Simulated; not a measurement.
# TiSi: symmetry broken, then relaxed and further scans, part 2 of 3

The task, for TiSi: break the symmetry and see whether a relaxation comes back.

DFT r2SCAN, scalar-relativistic, plane waves, PAW. Earlier steps stand in the parts before.

### Step 5. Relaxation of the disturbed structure

input.yaml reads:

```yaml
crystal:
  lattice:
    - [3.6307050143, 0.0, -3.8135469598]
    - [3.6307050143, 0.0, 3.8135469598]
    - [-3.6307050143, -4.1550216816, 0.0]
  atoms:
    - { symbol: Ti, position: [0.2487472239, 0.2477269876, 0.5016994028] }
    - { symbol: Ti, position: [0.2426598492, 0.2429531983, -0.0073597175] }
    - { symbol: Ti, position: [0.7543564838, 0.7528475054, 0.5062021628] }
    - { symbol: Ti, position: [0.7457845943, 0.753053761, 0.0054688927] }
    - { symbol: Si, position: [0.7547359062, 0.2482623361, 0.4949210461] }
    - { symbol: Si, position: [0.7542265441, 0.2557502596, 0.0027349461] }
    - { symbol: Si, position: [0.2431395419, 0.7445128441, 0.4920403116] }
    - { symbol: Si, position: [0.2563498566, 0.754893108, 0.0042929554] }
basis:
  ecutwfc: 500
kpoints:
  mp_grid: { grid: [8, 8, 8] }
hamiltonian:
  xc: r2scan
scf:
  occupations: { method: gaussian, width: 0.15 }
output:
  forces: true
  stress: true
  eigenvalues: true
relax:
  adjacent_minimum: "off"
  f_tol: 0.01
  max_steps: 80
  cell: { stress_tol: 0.1 }
```

Started as:

```bash
$ dft run input.yaml --threads 2 --pin off --max-ram 5120MiB --backend cpu --events-out ev --progress --plain --runs-dir out
```

Standard output:

```text
Warning: RAYON_NUM_THREADS=2 ignored (pool sized by the plan → 2); use --threads N
Engine: dft, x86_64-unknown-linux-gnu
Pseudopotentials: kind: paw
Pseudopotential: Ti, paw, valence charge 12, recommended cutoff 500 eV (meta_gga), Ti.paw
Pseudopotential: Si, paw, valence charge 4, recommended cutoff 500 eV (meta_gga), Si.paw
Functional definition: r2SCAN
  parameter k0 = 0.174
  parameter k1 = 0.065
  parameter a1 = 4.9479
  exchange = r2scan_x(k0 = k0, k1 = k1, a1 = a1)
  correlation = r2scan_c
Crystal: 8 atoms, lattice volume = 115.060 Å³
Basis set: ecut = 500 eV, 2927 PW (Γ), exchange–correlation on 160×160×180 points (64 copies of the dense FFT grid, shifted against one another)
Bands: 40, of which v1, the nominal top of the filled ones, is band 32 counted from 1 (31 counted from 0)
Symmetry: 1 space group operations
Space group: P1 (ITA 1), of the structure as read, at distance tolerance 4.9e-5 Å
k-points: 260 of 512 (time reversal used)
Non-local potential: Ti, projectors of the file, l = 0: 3, l = 1: 2, l = 2: 3, l = 3: 1
Non-local potential: Si, projectors of the file, l = 0: 2, l = 1: 2, l = 2: 2
PAW form: soft (Blöchl's): semilocal exchange-correlation on the pseudo side does not see the compensation charge
PAW frozen core: Ti, regenerated for the run's functional (the file was generated under x = pbe(κ = 0.804, μ = 0.2195149727645171), c = pbe(β = 0.06672455060314922))
PAW frozen core: Si, regenerated for the run's functional (the file was generated under x = pbe(κ = 0.804, μ = 0.2195149727645171), c = pbe(β = 0.06672455060314922))
PAW one-centre angular grid: Ti, 590 points (default); XC on 160 Gauss nodes
PAW one-centre angular grid: Si, 302 points (default); XC on 160 Gauss nodes
Initial density: superposition of atomic densities (neutral atoms: chi_scale 0, normalization atom), corrected by the library's trained network
Initial wavefunctions: pseudopotential atomic-orbital guess
Functional: x = r2scan, c = r2scan; τ floored in thin density (d = 2e-4 eV/Å³)
SCF iter   1: F=—  HF=-12577.833170 eV  |F-HF|=—  |Δ(HF+E_count)|=         —  Δρ=1.31e-2  dr2=1.81e-1  dr2_τ=9.25e-2  ethr=1.77e-3  ⟨swp⟩=5.7  Hψ=43229  notcnv=0
preconditioner: auto → Kerker (q_TF=auto, 2.474 Å⁻¹)  [metal: Δε(μ)=0.001 eV  Ē_g=5.746 eV  σ=0.150 eV  W_gap=0.01  n_scr=26 (ndim 8)  ℏωp=19.6 eV  f_vac=0.000  D(μ)=4.50/eV (n_scr^D=34)]
SCF iter   2: F=—  HF=-12578.000894 eV  |F-HF|=—  |Δ(HF+E_count)|=   1.68e-1  Δρ=4.41e-3  dr2=1.46e-2  dr2_τ=2.58e-3  ethr=2.83e-4  ⟨swp⟩=2.1  Hψ=21476  notcnv=0  defer=381
SCF iter   3: F=—  HF=-12578.003252 eV  |F-HF|=—  |Δ(HF+E_count)|=   2.36e-3  Δρ=2.51e-3  dr2=5.14e-3  dr2_τ=2.18e-4  ethr=2.27e-5  ⟨swp⟩=1.0  Hψ=10019  notcnv=0  defer=381
SCF iter   4: F=—  HF=-12578.004442 eV  |F-HF|=—  |Δ(HF+E_count)|=   1.19e-3  Δρ=3.50e-4  dr2=1.27e-4  dr2_τ=3.67e-6  ethr=8.03e-6  ⟨swp⟩=2.5  Hψ=16619  notcnv=0  defer=381
SCF iter   5: F=—  HF=-12578.004469 eV  |F-HF|=—  |Δ(HF+E_count)|=   2.66e-5  Δρ=2.45e-4  dr2=1.21e-4  dr2_τ=5.03e-6  ethr=1.98e-7  ⟨swp⟩=2.0  Hψ=14280  notcnv=0  defer=381
SCF iter   6: F=—  HF=-12578.004458 eV  |F-HF|=—  |Δ(HF+E_count)|=   1.10e-5  Δρ=7.68e-5  dr2=9.41e-6  dr2_τ=4.97e-7  ethr=1.89e-7  ⟨swp⟩=2.0  Hψ=12154  notcnv=0  defer=381
SCF iter   7: F=—  HF=-12578.004514 eV  |F-HF|=—  |Δ(HF+E_count)|=   5.61e-5  Δρ=1.73e-5  dr2=3.50e-7  dr2_τ=1.01e-8  ethr=1.47e-8  ⟨swp⟩=2.0  Hψ=12674  notcnv=0  defer=381
SCF iter   8: F=—  HF=-12578.004514 eV  |F-HF|=—  |Δ(HF+E_count)|=   1.18e-7  Δρ=1.92e-5  dr2=6.75e-7  dr2_τ=2.97e-8  ethr=1.56e-10  ⟨swp⟩=9.3  Hψ=41965  notcnv=0
SCF iter   9: F=-12578.004514 eV  HF=-12578.004514 eV  |F-HF|=2.00e-10  |Δ(HF+E_count)|=   6.20e-8  Δρ=1.77e-6  dr2=3.24e-9  dr2_τ=4.38e-10  ethr=1.56e-10  ⟨swp⟩=3.8  Hψ=36116  notcnv=0
SCF 1 converged in 9 iterations: F = -12578.004514 eV  dr2 = 3.24e-9
relax step   1: F+E_penalty+E_count = -12578.00451389 eV  Δ(F+E_penalty+E_count) = +0.000e0 eV  max|allowed force component| = 5.425e-1 eV/Å  Δτ_max = 0.0000 Å  P = +0.264 GPa  Ω = 115.060 Å³  (9 SCF iters, dr2 threshold 1.00e-7 eV, accepted)
Crystal: 8 atoms, lattice volume = 114.821 Å³
Basis set: ecut = 500 eV, 2923 PW (Γ), exchange–correlation on 160×160×180 points (64 copies of the dense FFT grid, shifted against one another)
Initial density: handed on by an earlier stage of this run
Initial wavefunctions: those handed on with the density
iter 1 solved again at ethr=1.55e-4 eV; its pass at ethr=3.10e-3 eV (dr2=9.94e-2 eV) is discarded
SCF iter   1: F=—  HF=-12577.800211 eV  |F-HF|=—  |Δ(HF+E_count)|=         —  Δρ=8.21e-3  dr2=1.00e-1  dr2_τ=5.12e-1  ethr=1.55e-4  ⟨swp⟩=1.1  Hψ=47872  notcnv=0
preconditioner: auto → Kerker (q_TF=auto, 2.475 Å⁻¹)  [metal: Δε(μ)=0.001 eV  Ē_g=5.662 eV  σ=0.150 eV  W_gap=0.00  n_scr=26 (ndim 8)  ℏωp=19.6 eV  f_vac=0.000  D(μ)=4.66/eV (n_scr^D=34)]
SCF iter   2: F=—  HF=-12578.051978 eV  |F-HF|=—  |Δ(HF+E_count)|=   2.52e-1  Δρ=4.06e-3  dr2=3.12e-2  dr2_τ=8.16e-4  ethr=1.55e-4  ⟨swp⟩=2.0  Hψ=18808  notcnv=0
SCF iter   3: F=—  HF=-12578.049860 eV  |F-HF|=—  |Δ(HF+E_count)|=   2.12e-3  Δρ=3.17e-3  dr2=1.94e-2  dr2_τ=9.16e-4  ethr=4.87e-5  ⟨swp⟩=2.0  Hψ=13792  notcnv=0
SCF iter   4: F=—  HF=-12578.047899 eV  |F-HF|=—  |Δ(HF+E_count)|=   1.96e-3  Δρ=8.40e-4  dr2=1.65e-3  dr2_τ=8.69e-5  ethr=3.03e-5  ⟨swp⟩=2.0  Hψ=12435  notcnv=0
SCF iter   5: F=—  HF=-12578.047661 eV  |F-HF|=—  |Δ(HF+E_count)|=   2.38e-4  Δρ=3.76e-4  dr2=1.36e-4  dr2_τ=7.79e-6  ethr=2.58e-6  ⟨swp⟩=2.0  Hψ=13737  notcnv=0
SCF iter   6: F=—  HF=-12578.047753 eV  |F-HF|=—  |Δ(HF+E_count)|=   9.19e-5  Δρ=1.75e-4  dr2=6.07e-5  dr2_τ=2.90e-6  ethr=2.12e-7  ⟨swp⟩=2.3  Hψ=16779  notcnv=0
SCF iter   7: F=—  HF=-12578.047750 eV  |F-HF|=—  |Δ(HF+E_count)|=   3.21e-6  Δρ=7.48e-5  dr2=1.01e-5  dr2_τ=5.28e-7  ethr=9.49e-8  ⟨swp⟩=2.0  Hψ=12457  notcnv=0
SCF iter   8: F=-12578.047749 eV  HF=-12578.047750 eV  |F-HF|=2.40e-7  |Δ(HF+E_count)|=   6.51e-7  Δρ=2.16e-5  dr2=5.89e-7  dr2_τ=2.19e-8  ethr=1.25e-9  ⟨swp⟩=5.0  Hψ=40025  notcnv=0
SCF 2 converged in 8 iterations: F = -12578.047749 eV  dr2 = 5.89e-7
relax step   2: F+E_penalty+E_count = -12578.04774928 eV  Δ(F+E_penalty+E_count) = -4.324e-2 eV  max|allowed force component| = 3.078e-1 eV/Å  Δτ_max = 0.0657 Å  P = +0.398 GPa  Ω = 114.821 Å³  energy of the carried Pulay correction = +7.897e-5 eV  (8 SCF iters, dr2 threshold 8.00e-7 eV, accepted)
Crystal: 8 atoms, lattice volume = 115.153 Å³
iter 1 solved again at ethr=1.88e-5 eV; its pass at ethr=3.10e-3 eV (dr2=1.20e-2 eV) is discarded
SCF iter   1: F=—  HF=-12578.019551 eV  |F-HF|=—  |Δ(HF+E_count)|=         —  Δρ=2.94e-3  dr2=1.16e-2  dr2_τ=8.01e-2  ethr=1.88e-5  ⟨swp⟩=2.1  Hψ=44782  notcnv=0
preconditioner: auto → Kerker (q_TF=auto, 2.474 Å⁻¹)  [metal: Δε(μ)=0.000 eV  Ē_g=5.654 eV  σ=0.150 eV  W_gap=0.00  n_scr=26 (ndim 8)  ℏωp=19.6 eV  f_vac=0.000  D(μ)=4.69/eV (n_scr^D=34)]
SCF iter   2: F=—  HF=-12578.061132 eV  |F-HF|=—  |Δ(HF+E_count)|=   4.16e-2  Δρ=1.43e-3  dr2=3.39e-3  dr2_τ=9.47e-5  ethr=1.81e-5  ⟨swp⟩=2.0  Hψ=18768  notcnv=0
SCF iter   3: F=—  HF=-12578.060921 eV  |F-HF|=—  |Δ(HF+E_count)|=   2.11e-4  Δρ=6.48e-4  dr2=8.50e-4  dr2_τ=3.18e-5  ethr=5.30e-6  ⟨swp⟩=2.0  Hψ=13757  notcnv=0
SCF iter   4: F=—  HF=-12578.060861 eV  |F-HF|=—  |Δ(HF+E_count)|=   6.00e-5  Δρ=4.55e-4  dr2=4.03e-4  dr2_τ=2.15e-5  ethr=1.33e-6  ⟨swp⟩=2.0  Hψ=13161  notcnv=0
SCF iter   5: F=—  HF=-12578.060876 eV  |F-HF|=—  |Δ(HF+E_count)|=   1.54e-5  Δρ=1.41e-4  dr2=1.71e-5  dr2_τ=1.08e-6  ethr=6.30e-7  ⟨swp⟩=2.0  Hψ=12165  notcnv=0
SCF iter   6: F=—  HF=-12578.060880 eV  |F-HF|=—  |Δ(HF+E_count)|=   4.09e-6  Δρ=5.16e-5  dr2=3.63e-6  dr2_τ=2.50e-7  ethr=2.67e-8  ⟨swp⟩=2.1  Hψ=14647  notcnv=0
SCF iter   7: F=—  HF=-12578.060881 eV  |F-HF|=—  |Δ(HF+E_count)|=   5.38e-7  Δρ=4.60e-5  dr2=4.13e-6  dr2_τ=2.03e-7  ethr=1.25e-9  ⟨swp⟩=7.3  Hψ=42920  notcnv=0
SCF iter   8: F=-12578.060880 eV  HF=-12578.060881 eV  |F-HF|=4.02e-7  |Δ(HF+E_count)|=   3.09e-7  Δρ=1.65e-5  dr2=4.79e-7  dr2_τ=6.83e-9  ethr=1.25e-9  ⟨swp⟩=3.0  Hψ=33021  notcnv=0
SCF 3 converged in 8 iterations: F = -12578.060880 eV  dr2 = 4.79e-7
relax step   3: F+E_penalty+E_count = -12578.06088022 eV  Δ(F+E_penalty+E_count) = -1.313e-2 eV  max|allowed force component| = 6.787e-3 eV/Å  Δτ_max = 0.0251 Å  P = -0.057 GPa  Ω = 115.153 Å³  energy of the carried Pulay correction = -3.090e-5 eV  (8 SCF iters, dr2 threshold 8.00e-7 eV, accepted)
[... 9 lines left out ...]
relax step   4: F+E_penalty+E_count = -12578.06102106 eV  Δ(F+E_penalty+E_count) = -1.408e-4 eV  max|allowed force component| = 9.912e-3 eV/Å  Δτ_max = 0.0019 Å  P = -0.008 GPa  Ω = 115.109 Å³  energy of the carried Pulay correction = -1.630e-5 eV  (5 SCF iters, dr2 threshold 1.00e-7 eV, accepted)
[... 13 lines left out ...]
relax step   5: F+E_penalty+E_count = -12578.06116452 eV  Δ(F+E_penalty+E_count) = -1.435e-4 eV  max|allowed force component| = 1.666e-2 eV/Å  Δτ_max = 0.0045 Å  P = +0.028 GPa  Ω = 115.087 Å³  energy of the carried Pulay correction = -8.879e-6 eV  (9 SCF iters, accepted)
[... 8 lines left out ...]
relax step   6: F+E_penalty+E_count = -12578.06119499 eV  Δ(F+E_penalty+E_count) = -3.047e-5 eV  max|allowed force component| = 1.686e-2 eV/Å  Δτ_max = 0.0007 Å  P = +0.032 GPa  Ω = 115.085 Å³  energy of the carried Pulay correction = -8.266e-6 eV  (5 SCF iters, dr2 threshold 1.73e-8 eV, accepted)
[... 9 lines left out ...]
relax step   7: F+E_penalty+E_count = -12578.06130379 eV  Δ(F+E_penalty+E_count) = -1.088e-4 eV  max|allowed force component| = 1.769e-2 eV/Å  Δτ_max = 0.0024 Å  P = +0.034 GPa  Ω = 115.093 Å³  energy of the carried Pulay correction = -1.095e-5 eV  (6 SCF iters, dr2 threshold 1.78e-8 eV, accepted)
[... 10 lines left out ...]
relax step   8: F+E_penalty+E_count = -12578.06146886 eV  Δ(F+E_penalty+E_count) = -1.651e-4 eV  max|allowed force component| = 1.765e-2 eV/Å  Δτ_max = 0.0032 Å  P = +0.029 GPa  Ω = 115.110 Å³  energy of the carried Pulay correction = -1.654e-5 eV  (6 SCF iters, dr2 threshold 2.51e-8 eV, accepted)
Crystal: 8 atoms, lattice volume = 115.144 Å³
iter 1 solved again at ethr=4.14e-7 eV; its pass at ethr=3.10e-3 eV (dr2=2.65e-4 eV) is discarded
SCF iter   1: F=—  HF=-12578.059948 eV  |F-HF|=—  |Δ(HF+E_count)|=         —  Δρ=4.39e-4  dr2=2.67e-4  dr2_τ=3.40e-3  ethr=4.14e-7  ⟨swp⟩=2.4  Hψ=46453  notcnv=0
preconditioner: auto → Kerker (q_TF=auto, 2.474 Å⁻¹)  [metal: Δε(μ)=0.002 eV  Ē_g=5.650 eV  σ=0.150 eV  W_gap=0.01  n_scr=26 (ndim 8)  ℏωp=19.6 eV  f_vac=0.000  D(μ)=4.70/eV (n_scr^D=34)]
SCF iter   2: F=—  HF=-12578.061614 eV  |F-HF|=—  |Δ(HF+E_count)|=   1.67e-3  Δρ=2.40e-4  dr2=7.38e-5  dr2_τ=1.47e-6  ethr=4.14e-7  ⟨swp⟩=2.0  Hψ=18780  notcnv=0
SCF iter   3: F=—  HF=-12578.061619 eV  |F-HF|=—  |Δ(HF+E_count)|=   4.51e-6  Δρ=7.27e-5  dr2=8.31e-6  dr2_τ=3.03e-7  ethr=1.15e-7  ⟨swp⟩=2.0  Hψ=13933  notcnv=0
SCF iter   4: F=—  HF=-12578.061669 eV  |F-HF|=—  |Δ(HF+E_count)|=   4.99e-5  Δρ=5.00e-5  dr2=4.23e-6  dr2_τ=2.27e-7  ethr=1.30e-8  ⟨swp⟩=2.0  Hψ=14060  notcnv=0
SCF iter   5: F=—  HF=-12578.061668 eV  |F-HF|=—  |Δ(HF+E_count)|=   4.15e-7  Δρ=1.74e-5  dr2=2.40e-7  dr2_τ=1.97e-8  ethr=6.61e-9  ⟨swp⟩=2.0  Hψ=12335  notcnv=0
SCF iter   6: F=—  HF=-12578.061668 eV  |F-HF|=—  |Δ(HF+E_count)|=   3.23e-8  Δρ=6.91e-6  dr2=4.92e-8  dr2_τ=4.37e-9  ethr=3.76e-10  ⟨swp⟩=2.2  Hψ=14703  notcnv=0
SCF iter   7: F=-12578.061668 eV  HF=-12578.061668 eV  |F-HF|=2.80e-10  |Δ(HF+E_count)|=   9.63e-9  Δρ=2.85e-6  dr2=8.31e-9  dr2_τ=4.10e-10  ethr=4.81e-11  ⟨swp⟩=4.4  Hψ=32860  notcnv=0
SCF 9 converged in 7 iterations: F = -12578.061668 eV  dr2 = 8.31e-9
relax step   9: F+E_penalty+E_count = -12578.06166824 eV  Δ(F+E_penalty+E_count) = -1.994e-4 eV  max|allowed force component| = 1.510e-2 eV/Å  Δτ_max = 0.0039 Å  P = +0.014 GPa  Ω = 115.144 Å³  energy of the carried Pulay correction = -2.789e-5 eV  (7 SCF iters, dr2 threshold 3.08e-8 eV, accepted)
Crystal: 8 atoms, lattice volume = 115.176 Å³
iter 1 solved again at ethr=3.47e-7 eV; its pass at ethr=3.10e-3 eV (dr2=2.22e-4 eV) is discarded
SCF iter   1: F=—  HF=-12578.060350 eV  |F-HF|=—  |Δ(HF+E_count)|=         —  Δρ=4.05e-4  dr2=2.25e-4  dr2_τ=2.86e-3  ethr=3.47e-7  ⟨swp⟩=2.4  Hψ=46827  notcnv=0
preconditioner: auto → Kerker (q_TF=auto, 2.474 Å⁻¹)  [metal: Δε(μ)=0.000 eV  Ē_g=5.647 eV  σ=0.150 eV  W_gap=0.00  n_scr=26 (ndim 8)  ℏωp=19.6 eV  f_vac=0.000  D(μ)=4.71/eV (n_scr^D=34)]
SCF iter   2: F=—  HF=-12578.061752 eV  |F-HF|=—  |Δ(HF+E_count)|=   1.40e-3  Δρ=2.21e-4  dr2=6.19e-5  dr2_τ=1.25e-6  ethr=3.47e-7  ⟨swp⟩=2.0  Hψ=18779  notcnv=0
SCF iter   3: F=—  HF=-12578.061748 eV  |F-HF|=—  |Δ(HF+E_count)|=   3.41e-6  Δρ=6.48e-5  dr2=6.47e-6  dr2_τ=2.26e-7  ethr=9.67e-8  ⟨swp⟩=2.0  Hψ=13936  notcnv=0
SCF iter   4: F=—  HF=-12578.061803 eV  |F-HF|=—  |Δ(HF+E_count)|=   5.53e-5  Δρ=4.13e-5  dr2=2.83e-6  dr2_τ=1.52e-7  ethr=1.01e-8  ⟨swp⟩=2.0  Hψ=14118  notcnv=0
SCF iter   5: F=—  HF=-12578.061803 eV  |F-HF|=—  |Δ(HF+E_count)|=   2.69e-7  Δρ=1.59e-5  dr2=2.16e-7  dr2_τ=1.70e-8  ethr=4.42e-9  ⟨swp⟩=2.0  Hψ=12365  notcnv=0
Step cancelled. What follows is not a result of the run: it is the report of the last solve that finished, which converged after 7 SCF iterations.
Free energy (F): -12578.061668 eV
Harris-Foulkes:  -12578.061668 eV  (|F-HF|=2.80e-10)
Internal energy: -12578.008736 eV  (E = F + TS)
E sigma→0 (E₀):  -12578.035202 eV
Entropy (-TS):   -0.052932 eV (-6.617 meV/atom)
Fermi energy:    13.719664 eV
--- Per-component energies (eV) ---
  E_band       = -554.226879
  E_kinetic    = 1270.902717
  E_local      = -3795.130137  (includes V_loc(G=0)·N_el)
  E_nonlocal   = 129.203014
  E_hartree    = 1637.336612
  E_xc         = -586.541869
  E_vxc        = -744.338540  (∫ρ·V_xc dr)
  E_paw        = -6307.407194  (= ΣΔE_a)
  E_vpaw       = -734.906647  (= ΣTr[D̂ρ^β])
  E_aug_tail   = 0.000415  (compensation charges beyond the density's cutoff)
  E_vtau       = 45.371466  (kinetic-family band-sum trace: ∫τ·v_τ [+ j·A + Jᵃ·Aᵃ] dr)
  E_ewald      = -4925.052733
  E_core_change = -1.319561  (= ΣΔE_core)
  E_smearing   = -0.052932  (= −TS)
  E_closure    = 0.000000  (closes the sum)
  Σ components = -12578.061668   (vs F -12578.061668, Δ=0.00e0)
--- Forces (eV/Å), atoms counted from 1 ---
  atom   1  Ti     0.00081398    -0.00054151    -0.00289624
  atom   2  Ti     0.00139072    -0.00426029    -0.01342901
  atom   3  Ti    -0.00233758     0.00111154     0.00496398
  atom   4  Ti     0.00027061     0.00261682     0.01114533
  atom   5  Si     0.00603159    -0.01277625     0.00127514
  atom   6  Si     0.00223029    -0.01183872    -0.00072600
  atom   7  Si    -0.00407956     0.01509825     0.00000124
  atom   8  Si    -0.00432012     0.01059156    -0.00033465
  max |Σ_I F_I| component: 1.40e-6 eV/Å
--- Stress (GPa, compression-positive) ---
       -0.052139       0.079873      -0.060443
        0.079874      -0.101100      -0.000651
       -0.060443      -0.000651       0.035002
  P = ⅓ Tr σ = -0.0394 GPa (-0.394 kbar)
--- Band table (eV; the first three rows and the last of 260) ---
  k-point 0: bands = ["-45.3610", "-45.2785", "-45.2765", "-45.2032", "-20.8417", "-20.8384", "-20.7874", "-20.7307", "-20.7049", "-20.6826", "-20.6807", "-20.5772", "-20.2621", "-20.1667", "-20.1620", "-20.1617", "1.0876", "5.2610", "5.2763", "7.6827", "8.3249", "8.3264", "9.6502", "10.7249", "10.7380", "11.0651", "11.5983", "11.7928", "11.8191", "11.8551", "12.3205", "12.3968", "12.8329", "13.3265", "15.2216", "15.2310", "15.5872", "15.7862", "15.8140", "15.8382"]
  k-point 1: bands = ["-45.3550", "-45.2785", "-45.2766", "-45.2092", "-20.8163", "-20.8133", "-20.7659", "-20.7247", "-20.6889", "-20.6828", "-20.6808", "-20.5830", "-20.2795", "-20.1923", "-20.1880", "-20.1879", "1.2332", "5.1414", "5.1523", "7.0182", "8.6345", "8.6371", "9.9475", "10.3523", "10.3631", "11.1888", "11.5978", "11.8756", "12.2398", "12.2432", "12.3881", "12.6553", "12.8874", "13.3995", "15.2135", "15.2210", "15.4852", "15.6334", "15.6520", "15.8612"]
  k-point 2: bands = ["-45.3379", "-45.2786", "-45.2769", "-45.2264", "-20.7439", "-20.7421", "-20.7075", "-20.7038", "-20.6836", "-20.6816", "-20.6416", "-20.5994", "-20.3287", "-20.2649", "-20.2616", "-20.2614", "1.6642", "4.9014", "4.9069", "5.7679", "9.4188", "9.4257", "9.8308", "9.8376", "10.4993", "11.5121", "11.5424", "12.1066", "12.2558", "12.5566", "12.8931", "12.9087", "13.6121", "13.7821", "14.9889", "15.0066", "15.1811", "15.1901", "15.2115", "15.8358"]
  k-point 259: bands = ["-45.2812", "-45.2802", "-45.2799", "-45.2789", "-20.6912", "-20.6898", "-20.6500", "-20.6484", "-20.5398", "-20.5388", "-20.4864", "-20.4853", "-20.4844", "-20.4832", "-20.4780", "-20.4768", "3.9279", "3.9625", "4.2656", "4.2997", "8.7560", "8.7574", "11.2275", "11.2297", "11.2348", "11.2365", "11.2737", "11.2805", "11.6773", "11.6821", "14.3741", "14.3866", "14.4462", "14.4577", "14.7488", "14.7506", "15.2028", "15.2037", "15.2222", "15.2272"]
End of that report.
Error: SIGTERM received: cancelled by the caller after 5 completed SCF iterations
```

Run time: 13 min. Hardware: 2 threads of Intel Xeon Platinum 8488C (Sapphire Rapids), shared host.

The run hit its time limit, so its numbers aren't used.

### Step 6. Zero of energy

Reference values: F = -3144.5165 eV; pressure -0.07 GPa; largest force 0.000 eV/Å; gap on the mesh none (metal). It was computed beforehand with the settings of the runs below.

### Step 7. Breaking the symmetry

All Si atoms moved 0.1 Å in one direction. Displacements in the unstrained cell, with the mean shift removed:

```csv
atom,ux (Å),uy (Å),uz (Å)
Ti1,-0.039,0.023,-0.021
Si2,0.039,-0.023,0.021
```

### Step 8. The disturbed cell, one point

input.yaml reads:

```yaml
crystal:
  lattice:
    - [1.8153525072, -2.0775108408, 0.0]
    - [1.8153525072, 2.0775108408, 0.0]
    - [0.0, 0.0, 3.8135469598]
  atoms:
    - { symbol: Ti, position: [0.4836424138, 0.4948147117, -0.0054491993] }
    - { symbol: Si, position: [0.0163575862, 0.0051852883, 0.5054491993] }
basis:
  ecutwfc: 500
kpoints:
  mp_grid: { grid: [12, 12, 10] }
hamiltonian:
  xc: r2scan
scf:
  occupations: { method: gaussian, width: 0.15 }
output:
  forces: true
  stress: true
  eigenvalues: true
```

Started as:

```bash
$ dft run input.yaml --threads 2 --pin off --max-ram 5120MiB --backend cpu --events-out ev --progress --plain --runs-dir out
```

Standard output (excerpt; [...] marks lines left out):

```text
Warning: RAYON_NUM_THREADS=2 ignored (pool sized by the plan → 2); use --threads N
[...]
[... 4 set-up lines as earlier in the session ...]
[...]
Crystal: 2 atoms, lattice volume = 28.765 Å³
[...]
  atom   1  Ti     0.48963248    -0.05965765     0.36408356
  atom   2  Si    -0.48961729     0.05964646    -0.36411677
[...]
--- Stress (GPa, compression-positive) ---
        0.827364       0.036131       0.511313
        0.036131      -0.132953      -0.161415
        0.511314      -0.161415       0.659396
  P = ⅓ Tr σ = 0.4513 GPa (4.513 kbar)
--- Band table (eV; the first three rows and the last of 724) ---
  k-point 0: bands = ["-45.3397", "-20.7123", "-20.2389", "-20.1376", "1.0951", "11.0319", "11.6643", "12.3242", "15.6112", "16.3174", "17.1181", "19.3976"]
[...]
```

Wall time 23 s (2 threads of Intel Xeon Platinum 8488C (Sapphire Rapids), shared host); peak memory 0.78 GiB.

[end of part 2 of 3]
